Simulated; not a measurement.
**CH2ClI (SMILES ClCI) at PBE/def2-SVPD (core potential)**

Aim: the vertical ionisation energy of CH2ClI at PBE/def2-SVPD (core potential), from 2 runs. 

Program for the calculation: unnamed code.

71 further runs of the same task are left out: 3 that didn't finish, 68 set aside as unsound or not needed.

**What is known from experiment.**

Chloroiodomethane has been studied in the gas phase by photoionisation. Mass-analysed threshold ionisation in earlier work gave an adiabatic ionisation energy of 9.7506 ± 0.0006 eV [1]. The onset of the parent-ion yield, measured with synchrotron radiation on an effusive beam at 298 K, is 9.71 ± 0.01 eV [1]. The source regards the two as consistent [1], though they differ by 0.04 eV, more than the stated uncertainties. The electron is removed from the iodine nonbonding orbitals, leaving the cation in its ground state [1].

Photoionisation efficiency curves from the same beam experiment gave appearance energies for the fragment ions. Loss of iodine, forming CH₂Cl⁺, begins at 10.79 ± 0.01 eV, and loss of chlorine, forming CH₂I⁺, at 11.66 ± 0.03 eV [1]. The source attributes the former to direct breaking of the C–I bond [1]. Spin–orbit coupling in the free iodine atom lowers this threshold by roughly 0.3 eV relative to a calculation that omits it.

I⁺ appears at 13.15 ± 0.19 eV and ICl⁺ at 15.01 ± 0.02 eV [1]. Both lie above the adiabatic thresholds calculated for barrierless dissociation, ICl⁺ by much the more [1], and they are upper limits to the reaction energies.

For the electronic ground state, earlier experimental work gave a C–Cl length of 1.774 Å, a C–I length of 2.137 Å and a Cl–C–I angle of 112.5° [1].

Sources

[1] "VUV Photofragmentation of Chloroiodomethane: The Iso-CH2I–Cl and Iso-CH2Cl–I Radical Cation Formation" (2020, doi:10.1021/acs.jpca.0c05754)

This is context; the session makes no direct comparison.

## Step 1: Starting point

CH2ClI has 5 atoms, charge 0, and is taken as a singlet. SMILES: `ClCI`. The shape is that of a PBE0-D4/def2-TZVP optimisation.

Bond lengths: Cl1–C2 1.754 Å, C2–I3 2.135 Å, C2–H4 1.085 Å, C2–H5 1.085 Å. Angles: Cl1–C2–I3 113.9°, Cl1–C2–H4 109.1°, Cl1–C2–H5 109.1°, I3–C2–H4 106.6°, I3–C2–H5 106.6°, H4–C2–H5 111.6°.

## Step 2: A single-point energy at PBE/def2-SVPD (core potential)

File in.yaml:

```yaml
basis:
  gaussian: {orbitals: def2-SVPD}
crystal:
  periodic: [false, false, false]
  atoms:
    - {symbol: Cl, position_ang: [-1.482060, 0.193760, 0.868050]}
    - {symbol: C, position_ang: [-0.060630, 0.102140, -0.155090]}
    - {symbol: I, position_ang: [1.553870, -1.000400, 0.702870]}
    - {symbol: H, position_ang: [0.310770, 1.105040, -0.335830]}
    - {symbol: H, position_ang: [-0.321930, -0.400540, -1.080000]}
hamiltonian: {xc: pbe}
accuracy: high
output: {orbitals: {seedname: orbitals}}
```

Command:

```
$ dft run in.yaml --threads 1 --pin off --max-ram 3480MiB --events-out events.jsonl --progress --plain --runs-dir runs
```

Output:

```text
Warning: RAYON_NUM_THREADS=1 ignored (pool sized by the plan → 1); use --threads N
Functional definition: PBE
  name "PBE"
  parameter kappa = 0.804
  parameter beta = 0.06672455060314922
  exchange = pbe_x(kappa = kappa, mu = beta*pi^2/3)
  correlation = pbe_c(beta = beta)
2041 factors; integrals over basis functions are off by at most 4.1e-9 eV
mean field evaluation 1: about -21677.7358 eV, gradient 3.9e1 eV
mean field evaluation 2: about -21666.8574 eV, gradient 6.9e1 eV
mean field evaluation 4: about -21681.5053 eV, gradient 2.0e0 eV
mean field evaluation 8: about -21681.5152 eV, gradient 1.6e-1 eV
mean field evaluation 16: about -21681.5153 eV, gradient 1.8e-5 eV
mean field -21681.51530265 eV, -796.7809911133 hartree, gradient 5.3e-8 eV, S^2 0.000000; 0 other end points of the search recorded, 0 dependent functions left out
reference -21681.51530693 eV, -796.7809912708 hartree; 25, 25 occupied and 73, 73 virtual orbitals, 2041 factors
Total energy: -21681.51530693 eV, -796.7809912708 hartree
```

Wall time 7.8 s (1 thread of Arm Neoverse V1, shared host); peak memory 0.26 GiB.

## Step 3: The doublet cation, same level

File run.yaml:

```yaml
crystal:
  periodic: [false, false, false]
  atoms:
    - {symbol: Cl, position_ang: [-1.482060, 0.193760, 0.868050]}
    - {symbol: C, position_ang: [-0.060630, 0.102140, -0.155090]}
    - {symbol: I, position_ang: [1.553870, -1.000400, 0.702870]}
    - {symbol: H, position_ang: [0.310770, 1.105040, -0.335830]}
    - {symbol: H, position_ang: [-0.321930, -0.400540, -1.080000]}
basis:
  gaussian:
    orbitals: def2-SVPD
total_charge: 1
magnetization:
  spin_polarized: true
  initial_magnetization: 1
accuracy: high
output: {orbitals: {seedname: orbitals}}
hamiltonian:
  xc: pbe
```

Command:

```
$ dft run run.yaml --threads 1 --pin off --max-ram 3480MiB --events-out events.jsonl --progress --plain --runs-dir runs
```

Output, shortened:

```text
Warning: RAYON_NUM_THREADS=1 ignored (pool sized by the plan → 1); use --threads N
[... 6 set-up lines as earlier in the session ...]
2041 factors; integrals over basis functions are off by at most 4.1e-9 eV
mean field evaluation 1: about -21658.2833 eV, gradient 4.9e1 eV
mean field evaluation 2: about -21619.2557 eV, gradient 8.4e1 eV
mean field evaluation 4: about -21663.5636 eV, gradient 3.0e1 eV
mean field evaluation 8: about -21671.7945 eV, gradient 2.9e-1 eV
mean field evaluation 16: about -21671.7943 eV, gradient 2.8e-1 eV
mean field evaluation 32: about -21671.5141 eV, gradient 4.9e0 eV
mean field evaluation 64: about -21671.7307 eV, gradient 3.6e-1 eV
mean field -21671.79525294 eV, -796.4237858752 hartree, gradient 1.3e-8 eV, S^2 0.751228; 7 other end points of the search recorded, 0 dependent functions left out
reference -21671.79525800 eV, -796.4237860612 hartree; 25, 24 occupied and 73, 74 virtual orbitals, 2041 factors
Total energy: -21671.79525800 eV, -796.4237860612 hartree
```

Wall time 41 s (1 thread of Arm Neoverse V1, shared host); peak memory 0.35 GiB.

## Step 4: Outcome

At PBE/def2-SVPD (core potential):

```
                                          quantity          value
                      singlet CH2ClI: total energy  -796.78099 Eh
                       singlet CH2ClI: HOMO energy       -6.50 eV
                       singlet CH2ClI: LUMO energy       -2.39 eV
                     singlet CH2ClI: HOMO–LUMO gap        4.11 eV
                      doublet cation: total energy  -796.42379 Eh
doublet cation: HOMO energy (highest over α and β)      -12.83 eV
 doublet cation: LUMO energy (lowest over α and β)      -12.82 eV
                              doublet cation: ⟨S²⟩          0.751
vertical ionisation energy (to the doublet cation)       9.720 eV
```

What this shows: Removing an electron at fixed nuclei costs 9.72 eV (938 kJ/mol). −ε(HOMO) before ionisation, 6.50 eV, is 3.22 eV below this ionisation energy.
